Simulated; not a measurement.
**C7H9ClO2Zr: one molecule under many settings**

How do the results and run time of C7H9ClO2Zr respond when the settings are drawn wide?

Computed with an electronic-structure code, Gaussian basis. Level: the settings change from run to run.

## Step 1: The molecule

The geometry comes from an earlier relaxation with PBE0-D4 in a triple-zeta def2 set; it is a stationary point, not always the lowest conformer. Zr takes a core potential in def2 sets; no spin-orbit term is included.

20 atoms, charge 0, spin multiplicity 1.

Atoms are counted from 1 here; the program's logs count them from 0.

Bond lengths: C1–O2 1.392 Å, C1–H12 1.094 Å, C1–H13 1.094 Å, C1–H14 1.094 Å, O2–Zr3 1.896 Å, Zr3–O4 1.915 Å, Zr3–Cl5 2.377 Å, Zr3–C6 2.214 Å, O4–H15 0.953 Å, C6–C7 1.401 Å, C6–C11 1.400 Å, C7–C8 1.387 Å, C7–H16 1.088 Å, C8–C9 1.388 Å, C8–H17 1.085 Å, C9–C10 1.387 Å, C9–H18 1.084 Å, C10–C11 1.388 Å and more. Angles: O2–C1–H12 110.6°, O2–C1–H13 110.0°, O2–C1–H14 110.3°, H12–C1–H13 108.5°, H12–C1–H14 108.7°, H13–C1–H14 108.6°, C1–O2–Zr3 174.8°, O2–Zr3–O4 114.0°, O2–Zr3–Cl5 110.5°, O2–Zr3–C6 104.5°, O4–Zr3–Cl5 112.9°, O4–Zr3–C6 105.8°, Cl5–Zr3–C6 108.6°, Zr3–O4–H15 161.2°, Zr3–C6–C7 120.3°, Zr3–C6–C11 122.3°, C7–C6–C11 117.4°, C6–C7–C8 121.6° and more.

## Step 2: wB97X-V/STO-3G

Set apart from the defaults: charge +1, multiplicity 2, relativity set to none.

in.yaml

```yaml
crystal:
  periodic: [false, false, false]
  atoms:
    - {symbol: C, position_ang: [2.708913, 2.355460, 0.969110]}
    - {symbol: O, position_ang: [1.778407, 1.857218, 0.062343]}
    - {symbol: Zr, position_ang: [0.627541, 1.208093, -1.297582]}
    - {symbol: O, position_ang: [1.538897, 0.333872, -2.736502]}
    - {symbol: Cl, position_ang: [-0.838230, 2.926461, -2.038257]}
    - {symbol: C, position_ang: [-0.574126, -0.362218, -0.302286]}
    - {symbol: C, position_ang: [-1.065059, -0.160754, 0.993820]}
    - {symbol: C, position_ang: [-1.879017, -1.096131, 1.615687]}
    - {symbol: C, position_ang: [-2.219775, -2.264943, 0.949928]}
    - {symbol: C, position_ang: [-1.745445, -2.493400, -0.333703]}
    - {symbol: C, position_ang: [-0.932865, -1.551571, -0.948550]}
    - {symbol: H, position_ang: [3.728220, 2.166800, 0.618241]}
    - {symbol: H, position_ang: [2.580443, 1.870946, 1.941804]}
    - {symbol: H, position_ang: [2.575720, 3.434131, 1.095519]}
    - {symbol: H, position_ang: [2.210803, 0.107241, -3.373587]}
    - {symbol: H, position_ang: [-0.810949, 0.745474, 1.539156]}
    - {symbol: H, position_ang: [-2.248177, -0.915954, 2.619628]}
    - {symbol: H, position_ang: [-2.854869, -2.999306, 1.432970]}
    - {symbol: H, position_ang: [-2.009913, -3.407324, -0.854704]}
    - {symbol: H, position_ang: [-0.570539, -1.754095, -1.953014]}
basis:
  gaussian: {orbitals: STO-3G}
total_charge: 1
magnetization: {spin_polarized: true, initial_magnetization: 1}
hamiltonian: {xc: {name: wB97X-V}, pseudopotentials: {relativity: none}}
output: {forces: true}
```

The run is started by

```bash
$ dft run in.yaml --threads 4 --pin off --events-out ev --progress --plain --max-ram 66560MiB --backend cpu
```

What it wrote:

```text
Functional definition: wB97X-V
  name "wB97X-V"
  cite "Mardirossian & Head-Gordon, Phys. Chem. Chem. Phys. 16, 9904 (2014) doi:10.1039/C3CP54374A"
  cite "Becke, J. Chem. Phys. 107, 8554 (1997) doi:10.1063/1.475007"
  cite "Vydrov & Van Voorhis, J. Chem. Phys. 133, 244103 (2010) doi:10.1063/1.3521275"
  parameter omega = 0.3/bohr
  parameter cx = 0.167
  parameter cx1 = 0.603
  parameter cx2 = 1.194
  parameter css0 = 0.556
  parameter css1 = -0.257
  parameter cos0 = 1.219
  parameter cos1 = -1.850
  parameter b = 6.0
  parameter c = 0.01
  exchange = spin_sum(e_x_unif_sr(omega)*poly(b97_u_x, 1 - cx, cx1, cx2)) + cx*exact_x_sr(omega) + exact_x_lr(omega)
  correlation = spin_sum(e_c_pw_same_spin*poly(b97_u_same, css0, css1))
      + integral(e_c_pw_opposite_spin*poly(b97_u_opposite, cos0, cos1)) + vv10(b, c)
1198 factors; integrals over basis functions are off by at most 6.3e-5 eV
372 factors; integrals over basis functions are off by at most 1.7e-6 eV
mean field evaluation 1: about -119098.0399 eV, gradient 2.6e1 eV
mean field evaluation 2: about -119090.6464 eV, gradient 4.6e1 eV
mean field evaluation 4: about -119103.0220 eV, gradient 3.2e0 eV
mean field evaluation 8: about -119102.9590 eV, gradient 1.7e-1 eV
mean field evaluation 16: about -119102.9598 eV, gradient 2.4e-2 eV
mean field evaluation 32: about -119103.0279 eV, gradient 3.4e0 eV
mean field -119103.27124535 eV, -4376.9644871698 hartree, gradient 7.9e-6 eV, S^2 0.772334; 6 other end points of the search recorded, 0 dependent functions left out
the calculation of the forces begins
reference -119103.27124348 eV, -4376.9644871011 hartree; 62, 61 occupied and 28, 29 virtual orbitals, 1198 factors
Total energy: -119103.27124348 eV, -4376.9644871011 hartree
Atom 0 at     2.708913     2.355460     0.969110 Å, force     1.157151     0.586837     0.968026 eV/Å
Atom 1 at     1.778407     1.857218     0.062343 Å, force    -2.988355    -1.721807    -2.866637 eV/Å
Atom 2 at     0.627541     1.208093    -1.297582 Å, force     2.927775     1.882521    -2.000983 eV/Å
Atom 3 at     1.538897     0.333872    -2.736502 Å, force    -3.620606     1.928079     4.175380 eV/Å
Atom 4 at    -0.838230     2.926461    -2.038257 Å, force     0.627951    -0.896944     0.388401 eV/Å
Atom 5 at    -0.574126    -0.362218    -0.302286 Å, force     0.911682     1.267166    -0.843925 eV/Å
Atom 6 at    -1.065059    -0.160754     0.993820 Å, force    -1.174681    -0.223307     3.001749 eV/Å
Atom 7 at    -1.879017    -1.096131     1.615687 Å, force     0.715634     2.513983     0.980078 eV/Å
Atom 8 at    -2.219775    -2.264943     0.949928 Å, force    -0.949240    -1.071635     0.725372 eV/Å
Atom 9 at    -1.745445    -2.493400    -0.333703 Å, force     0.975725    -0.065674    -2.659622 eV/Å
Atom 10 at    -0.932865    -1.551571    -0.948550 Å, force    -0.893990    -2.980970    -0.786099 eV/Å
Atom 11 at     3.728220     2.166800     0.618241 Å, force     0.615881    -0.077980    -0.149177 eV/Å
Atom 12 at     2.580443     1.870946     1.941804 Å, force    -0.042860    -0.250842     0.593288 eV/Å
Atom 13 at     2.575720     3.434131     1.095519 Å, force    -0.042375     0.635353     0.113482 eV/Å
Atom 14 at     2.210803     0.107241    -3.373587 Å, force     2.263649    -0.762099    -2.105514 eV/Å
Atom 15 at    -0.810949     0.745474     1.539156 Å, force     0.182423     0.424541     0.294208 eV/Å
Atom 16 at    -2.248177    -0.915954     2.619628 Å, force    -0.261731     0.106542     0.561676 eV/Å
Atom 17 at    -2.854869    -2.999306     1.432970 Å, force    -0.437732    -0.632673     0.421144 eV/Å
Atom 18 at    -2.009913    -3.407324    -0.854704 Å, force    -0.205373    -0.513086    -0.304256 eV/Å
Atom 19 at    -0.570539    -1.754095    -1.953014 Å, force     0.239071    -0.148005    -0.506589 eV/Å
Dipole moment:     0.018585    -1.572744     0.796722 e Å
```

It took 34 s on 4 threads of AMD EPYC 7R13, shared host.

Largest force 5.853 eV/Å, ⟨S²⟩ 0.772.

## Step 3: wB97/STO-3G

Set apart from the defaults: charge -1, multiplicity 2, the search for lower states set to off.

in.yaml, as its differences from that of step 2:

```diff
@@ -25,5 +25,5 @@
   gaussian: {orbitals: STO-3G}
-total_charge: 1
+total_charge: -1
 magnetization: {spin_polarized: true, initial_magnetization: 1}
-hamiltonian: {xc: {name: wB97X-V}, pseudopotentials: {relativity: none}}
-output: {forces: true}
+hamiltonian: {xc: {name: wB97}}
+scf: {lower_state_search: off}
```

Same command.

What it wrote:

```text
Functional definition: wB97
  name "wB97"
  cite "Chai & Head-Gordon, J. Chem. Phys. 128, 084106 (2008) doi:10.1063/1.2834918"
  cite "Becke, J. Chem. Phys. 107, 8554 (1997) doi:10.1063/1.475007"
  parameter omega = 0.4/bohr
  parameter cx1 = 1.13116
  parameter cx2 = -2.74915
  parameter cx3 = 12.0900
  parameter cx4 = -5.71642
  parameter css1 = -2.55352
  parameter css2 = 11.8926
  parameter css3 = -26.9452
  parameter css4 = 17.0927
  parameter cos1 = 3.99051
  parameter cos2 = -17.0066
  parameter cos3 = 1.07292
  parameter cos4 = 8.88211
  # The coefficients of nought are those of the uniform gas.
  exchange = spin_sum(e_x_unif_sr(omega)*poly(b97_u_x, 1, cx1, cx2, cx3, cx4)) + exact_x_lr(omega)
  correlation = spin_sum(e_c_pw_same_spin*poly(b97_u_same, 1, css1, css2, css3, css4))
      + integral(e_c_pw_opposite_spin*poly(b97_u_opposite, 1, cos1, cos2, cos3, cos4))
these checks for a lower state are left out or cut short: stability, starts, cluster_reference, orbital_swaps, neighbouring_geometries, increment
1203 factors; integrals over basis functions are off by at most 5.6e-5 eV
469 factors; integrals over basis functions are off by at most 3.6e-6 eV
mean field evaluation 1: about -119118.6309 eV, gradient 1.7e1 eV
mean field evaluation 2: about -119120.7064 eV, gradient 9.7e0 eV
mean field evaluation 4: about -119121.2556 eV, gradient 1.2e0 eV
mean field evaluation 8: about -119121.0016 eV, gradient 1.5e-1 eV
mean field evaluation 16: about -119121.0027 eV, gradient 3.0e-3 eV
mean field -119121.00266648 eV, -4377.6161048776 hartree, gradient 8.6e-6 eV, S^2 0.776579; 0 other end points of the search recorded, 0 dependent functions left out
reference -119121.00265642 eV, -4377.6161045078 hartree; 63, 62 occupied and 27, 28 virtual orbitals, 1203 factors
Total energy: -119121.00265642 eV, -4377.6161045078 hartree
Checks for a lower state left out: stability, starts, cluster_reference, orbital_swaps, neighbouring_geometries, increment
```

Run time: 6.5 s. Hardware: 4 threads of AMD EPYC 7R13, shared host.

⟨S²⟩ 0.777.

## Step 4: RPBE/def2-TZVPD

Options: coordinates scaled by 1.25, the search for lower states set to full.

in.yaml

```yaml
crystal:
  periodic: [false, false, false]
  atoms:
    - {symbol: C, position_ang: [3.386142, 2.944325, 1.211388]}
    - {symbol: O, position_ang: [2.223009, 2.321523, 0.077928]}
    - {symbol: Zr, position_ang: [0.784426, 1.510116, -1.621978]}
    - {symbol: O, position_ang: [1.923621, 0.417340, -3.420628]}
    - {symbol: Cl, position_ang: [-1.047787, 3.658077, -2.547821]}
    - {symbol: C, position_ang: [-0.717658, -0.452772, -0.377858]}
    - {symbol: C, position_ang: [-1.331323, -0.200943, 1.242276]}
    - {symbol: C, position_ang: [-2.348771, -1.370163, 2.019609]}
    - {symbol: C, position_ang: [-2.774718, -2.831178, 1.187410]}
    - {symbol: C, position_ang: [-2.181806, -3.116751, -0.417128]}
    - {symbol: C, position_ang: [-1.166081, -1.939464, -1.185688]}
    - {symbol: H, position_ang: [4.660275, 2.708500, 0.772801]}
    - {symbol: H, position_ang: [3.225553, 2.338683, 2.427255]}
    - {symbol: H, position_ang: [3.219650, 4.292663, 1.369398]}
    - {symbol: H, position_ang: [2.763503, 0.134051, -4.216984]}
    - {symbol: H, position_ang: [-1.013686, 0.931842, 1.923945]}
    - {symbol: H, position_ang: [-2.810221, -1.144943, 3.274535]}
    - {symbol: H, position_ang: [-3.568586, -3.749133, 1.791213]}
    - {symbol: H, position_ang: [-2.512392, -4.259155, -1.068380]}
    - {symbol: H, position_ang: [-0.713174, -2.192619, -2.441267]}
basis:
  gaussian: {orbitals: def2-TZVPD}
hamiltonian: {xc: {name: RPBE}}
scf: {lower_state_search: full}
output: {forces: true}
```

The run is started by

```bash
$ dft run in.yaml --threads 4 --pin off --events-out ev --progress --plain --max-ram 66560MiB --backend cuda --devices 0, --max-vram 37GiB
```

What it wrote:

```text
Functional definition: RPBE
  name "RPBE"
  cite "Hammer, Hansen & Nørskov, Phys. Rev. B 59, 7413 (1999) doi:10.1103/PhysRevB.59.7413"
  cite "Perdew, Burke & Ernzerhof, Phys. Rev. Lett. 77, 3865 (1996) doi:10.1103/PhysRevLett.77.3865"
  parameter kappa = 0.804
  parameter beta = 0.06672455060314922
  exchange = rpbe_x(kappa = kappa, mu = beta*pi^2/3)
  correlation = pbe_c(beta = beta)
2646 factors; their error is unknown
mean field evaluation 1: about -25261.1101 eV, gradient 1.1e2 eV
mean field evaluation 2: about -24547.2327 eV, gradient 4.6e2 eV
mean field evaluation 4: about -24783.4796 eV, gradient 3.6e2 eV
mean field evaluation 8: about -25261.7099 eV, gradient 1.2e2 eV
mean field evaluation 16: about -25292.2299 eV, gradient 2.1e-5 eV
mean field evaluation 32: about -25285.3757 eV, gradient 1.8e1 eV
mean field evaluation 64: about -25283.6024 eV, gradient 1.8e1 eV
mean field evaluation 96: about -25235.9175 eV, gradient 1.4e2 eV
mean field -25292.22993988 eV, -929.4723066016 hartree, gradient 1.9e-5 eV, S^2 0.000000; 8 other end points of the search recorded, 0 dependent functions left out
the calculation of the forces begins
reference -25292.23004160 eV, -929.4723103395 hartree; 48, 48 occupied and 458, 458 virtual orbitals, 2646 factors
Total energy: -25292.23004160 eV, -929.4723103395 hartree
Atom 0 at     3.386142     2.944325     1.211388 Å, force     0.531106     0.278389     0.448175 eV/Å
Atom 1 at     2.223009     2.321523     0.077928 Å, force     0.172584     0.107329    -0.131791 eV/Å
Atom 2 at     0.784426     1.510116    -1.621978 Å, force     1.962660    -0.383769     0.439959 eV/Å
Atom 3 at     1.923621     0.417340    -3.420628 Å, force     1.383033     0.343781    -0.557430 eV/Å
Atom 4 at    -1.047787     3.658077    -2.547821 Å, force     1.692000    -1.987239     0.852396 eV/Å
Atom 5 at    -0.717658    -0.452772    -0.377858 Å, force    -1.875102    -1.931893     1.303601 eV/Å
Atom 6 at    -1.331323    -0.200943     1.242276 Å, force    -0.766083    -1.727212    -0.420244 eV/Å
Atom 7 at    -2.348771    -1.370163     2.019609 Å, force     0.705728    -0.308097    -1.864651 eV/Å
Atom 8 at    -2.774718    -2.831178     1.187410 Å, force     1.204606     1.379484    -0.908728 eV/Å
Atom 9 at    -2.181806    -3.116751    -0.417128 Å, force     0.506597     1.696201     0.945410 eV/Å
Atom 10 at    -1.166081    -1.939464    -1.185688 Å, force    -0.886102    -0.176350     1.695508 eV/Å
Atom 11 at     4.660275     2.708500     0.772801 Å, force    -4.108888     0.596989     1.109866 eV/Å
Atom 12 at     3.225553     2.338683     2.427255 Å, force     0.244171     1.710046    -3.946447 eV/Å
Atom 13 at     3.219650     4.292663     1.369398 Å, force     0.271949    -4.236332    -0.717736 eV/Å
Atom 14 at     2.763503     0.134051    -4.216984 Å, force    -3.685378     1.543601     3.800169 eV/Å
Atom 15 at    -1.013686     0.931842     1.923945 Å, force    -1.015596    -3.650386    -2.208099 eV/Å
Atom 16 at    -2.810221    -1.144943     3.274535 Å, force     1.478716    -0.747361    -4.053948 eV/Å
Atom 17 at    -3.568586    -3.749133     1.791213 Å, force     2.578631     2.980911    -1.961738 eV/Å
Atom 18 at    -2.512392    -4.259155    -1.068380 Å, force     1.055897     3.683912     2.120861 eV/Å
Atom 19 at    -0.713174    -2.192619    -2.441267 Å, force    -1.450527     0.827997     4.054868 eV/Å
Dipole moment:     0.779856    -0.365385     0.429556 e Å
```

Run time: 9 s. Hardware: 1 × H100 (card shared with other runs) with 4 threads of AMD EPYC 7R13, shared host.

Largest force 5.514 eV/Å, dipole 4.62 D.

## Step 5: wB97M-V/x2c-TZVPPall

Set apart from the defaults: atoms shaken by 0.15 Å.

in.yaml

```yaml
crystal:
  periodic: [false, false, false]
  atoms:
    - {symbol: C, position_ang: [2.788479, 2.381812, 0.960310]}
    - {symbol: O, position_ang: [1.859633, 1.959343, 0.372659]}
    - {symbol: Zr, position_ang: [0.822923, 1.305191, -1.237503]}
    - {symbol: O, position_ang: [1.668368, 0.115209, -2.882798]}
    - {symbol: Cl, position_ang: [-0.816744, 2.983098, -1.913914]}
    - {symbol: C, position_ang: [-0.603489, -0.229289, -0.325976]}
    - {symbol: C, position_ang: [-1.018891, -0.064161, 0.909698]}
    - {symbol: C, position_ang: [-2.090640, -0.970989, 1.634837]}
    - {symbol: C, position_ang: [-2.160364, -2.406328, 0.957470]}
    - {symbol: C, position_ang: [-1.654493, -2.221660, -0.384319]}
    - {symbol: C, position_ang: [-0.637216, -1.477299, -1.060080]}
    - {symbol: H, position_ang: [3.703603, 2.255893, 0.626894]}
    - {symbol: H, position_ang: [2.607272, 1.977471, 1.870769]}
    - {symbol: H, position_ang: [2.766862, 3.423674, 0.947647]}
    - {symbol: H, position_ang: [2.465801, 0.128824, -3.391379]}
    - {symbol: H, position_ang: [-0.768969, 0.747428, 1.659988]}
    - {symbol: H, position_ang: [-2.151446, -0.867283, 2.799360]}
    - {symbol: H, position_ang: [-2.756548, -2.795707, 1.528202]}
    - {symbol: H, position_ang: [-2.084630, -3.315442, -1.014852]}
    - {symbol: H, position_ang: [-0.738399, -1.524159, -1.758583]}
basis:
  gaussian: {orbitals: x2c-TZVPPall}
hamiltonian: {xc: {name: wB97M-V}}
```

The command is unchanged.

What it wrote:

```text
Functional definition: wB97M-V
  name "wB97M-V"
  cite "Mardirossian & Head-Gordon, J. Chem. Phys. 144, 214110 (2016) doi:10.1063/1.4952647"
  cite "Becke, J. Chem. Phys. 107, 8554 (1997) doi:10.1063/1.475007"
  cite "Vydrov & Van Voorhis, J. Chem. Phys. 133, 244103 (2010) doi:10.1063/1.3521275"
  # Of w^i u^j: cxij and so on, Table III.
  parameter omega = 0.3/bohr
  parameter cx = 0.15
  parameter cx01 = 1.007
  parameter cx10 = 0.259
  parameter css00 = 0.443
  parameter css04 = -1.437
  parameter css10 = -4.535
  parameter css20 = -3.390
  parameter css43 = 4.278
  parameter cos00 = 1.000
  parameter cos10 = 1.358
  parameter cos20 = 2.924
  parameter cos21 = -8.812
  parameter cos60 = -1.390
  parameter cos61 = 9.142
  parameter b = 6.0
  parameter c = 0.01
  gx(w, u) = 1 - cx + cx01*u + cx10*w
  gss(w, u) = css00 + css04*u^4 + css10*w + css20*w^2 + css43*w^4*u^3
  gos(w, u) = cos00 + cos10*w + (cos20 + cos21*u)*w^2 + (cos60 + cos61*u)*w^6
  exchange = spin_sum(e_x_unif_sr(omega)*gx(b97_w, b97_u_x)) + cx*exact_x_sr(omega) + exact_x_lr(omega)
  correlation = spin_sum(e_c_pw_mod_same_spin*gss(b97_w, b97_u_same))
      + integral(e_c_pw_mod_opposite_spin*gos(b97_w_opposite, b97_u_opposite)) + vv10(b, c)
2977 factors; their error is unknown
645 factors; integrals over basis functions are off by at most 9.8e-6 eV
mean field evaluation 1: about -121948.2638 eV, gradient 9.7e1 eV
mean field evaluation 2: about -121906.6084 eV, gradient 1.9e2 eV
mean field evaluation 4: about -121967.6686 eV, gradient 9.6e0 eV
mean field evaluation 8: about -121967.8947 eV, gradient 3.7e-1 eV
mean field evaluation 16: about -121968.0564 eV, gradient 4.1e-3 eV
mean field -121968.05643475 eV, -4482.2434010591 hartree, gradient 5.8e-5 eV, S^2 0.000000; 0 other end points of the search recorded, 0 dependent functions left out
reference -121968.05653397 eV, -4482.2434047052 hartree; 62, 62 occupied and 464, 464 virtual orbitals, 2977 factors
Total energy: -121968.05653397 eV, -4482.2434047052 hartree
Relativity: scalar
```

Run time: 8.5 s. Hardware: 1 × H100 (card shared with other runs) with 4 threads of AMD EPYC 7R13, shared host.

## Step 6: BHLYP/def2-mTZVP

Options: the search for lower states set to full.

in.yaml

```yaml
crystal:
  periodic: [false, false, false]
  atoms:
    - {symbol: C, position_ang: [2.708913, 2.355460, 0.969110]}
    - {symbol: O, position_ang: [1.778407, 1.857218, 0.062343]}
    - {symbol: Zr, position_ang: [0.627541, 1.208093, -1.297582]}
    - {symbol: O, position_ang: [1.538897, 0.333872, -2.736502]}
    - {symbol: Cl, position_ang: [-0.838230, 2.926461, -2.038257]}
    - {symbol: C, position_ang: [-0.574126, -0.362218, -0.302286]}
    - {symbol: C, position_ang: [-1.065059, -0.160754, 0.993820]}
    - {symbol: C, position_ang: [-1.879017, -1.096131, 1.615687]}
    - {symbol: C, position_ang: [-2.219775, -2.264943, 0.949928]}
    - {symbol: C, position_ang: [-1.745445, -2.493400, -0.333703]}
    - {symbol: C, position_ang: [-0.932865, -1.551571, -0.948550]}
    - {symbol: H, position_ang: [3.728220, 2.166800, 0.618241]}
    - {symbol: H, position_ang: [2.580443, 1.870946, 1.941804]}
    - {symbol: H, position_ang: [2.575720, 3.434131, 1.095519]}
    - {symbol: H, position_ang: [2.210803, 0.107241, -3.373587]}
    - {symbol: H, position_ang: [-0.810949, 0.745474, 1.539156]}
    - {symbol: H, position_ang: [-2.248177, -0.915954, 2.619628]}
    - {symbol: H, position_ang: [-2.854869, -2.999306, 1.432970]}
    - {symbol: H, position_ang: [-2.009913, -3.407324, -0.854704]}
    - {symbol: H, position_ang: [-0.570539, -1.754095, -1.953014]}
basis:
  gaussian: {orbitals: def2-mTZVP}
hamiltonian: {xc: {name: BHLYP}}
scf: {lower_state_search: full}
```

The run is started by

```bash
$ dft run in.yaml --threads 4 --pin off --events-out ev --progress --plain --max-ram 66560MiB --backend cpu
```

What it wrote:

```text
Functional definition: BHLYP
  name "BHLYP"
  cite "Becke, J. Chem. Phys. 98, 1372 (1993) doi:10.1063/1.464304"
  cite "Becke, Phys. Rev. A 38, 3098 (1988) doi:10.1103/PhysRevA.38.3098"
  cite "Lee, Yang & Parr, Phys. Rev. B 37, 785 (1988) doi:10.1103/PhysRevB.37.785"
  parameter a = 0.5
  exchange = (1 - a)*b88_x + a*exact_x
  correlation = lyp_c
2967 factors; their error is unknown
mean field evaluation 1: about -25285.8382 eV, gradient 9.1e1 eV
mean field evaluation 2: about -25264.0934 eV, gradient 1.4e2 eV
mean field evaluation 4: about -25302.4956 eV, gradient 6.0e0 eV
mean field evaluation 8: about -25302.5761 eV, gradient 1.9e-1 eV
mean field evaluation 16: about -25302.7668 eV, gradient 5.3e-4 eV
mean field evaluation 32: about -25302.5693 eV, gradient 1.9e0 eV
mean field evaluation 64: about -25302.7668 eV, gradient 1.4e-3 eV
mean field -25302.76684855 eV, -929.8595308529 hartree, gradient 1.8e-5 eV, S^2 0.000000; 3 other end points of the search recorded, 0 dependent functions left out
reference -25302.76713547 eV, -929.8595413968 hartree; 48, 48 occupied and 215, 215 virtual orbitals, 2967 factors
Total energy: -25302.76713547 eV, -929.8595413968 hartree
```

Wall time 22 s (4 threads of AMD EPYC 7R13, shared host).

[end of part 1 of 2]
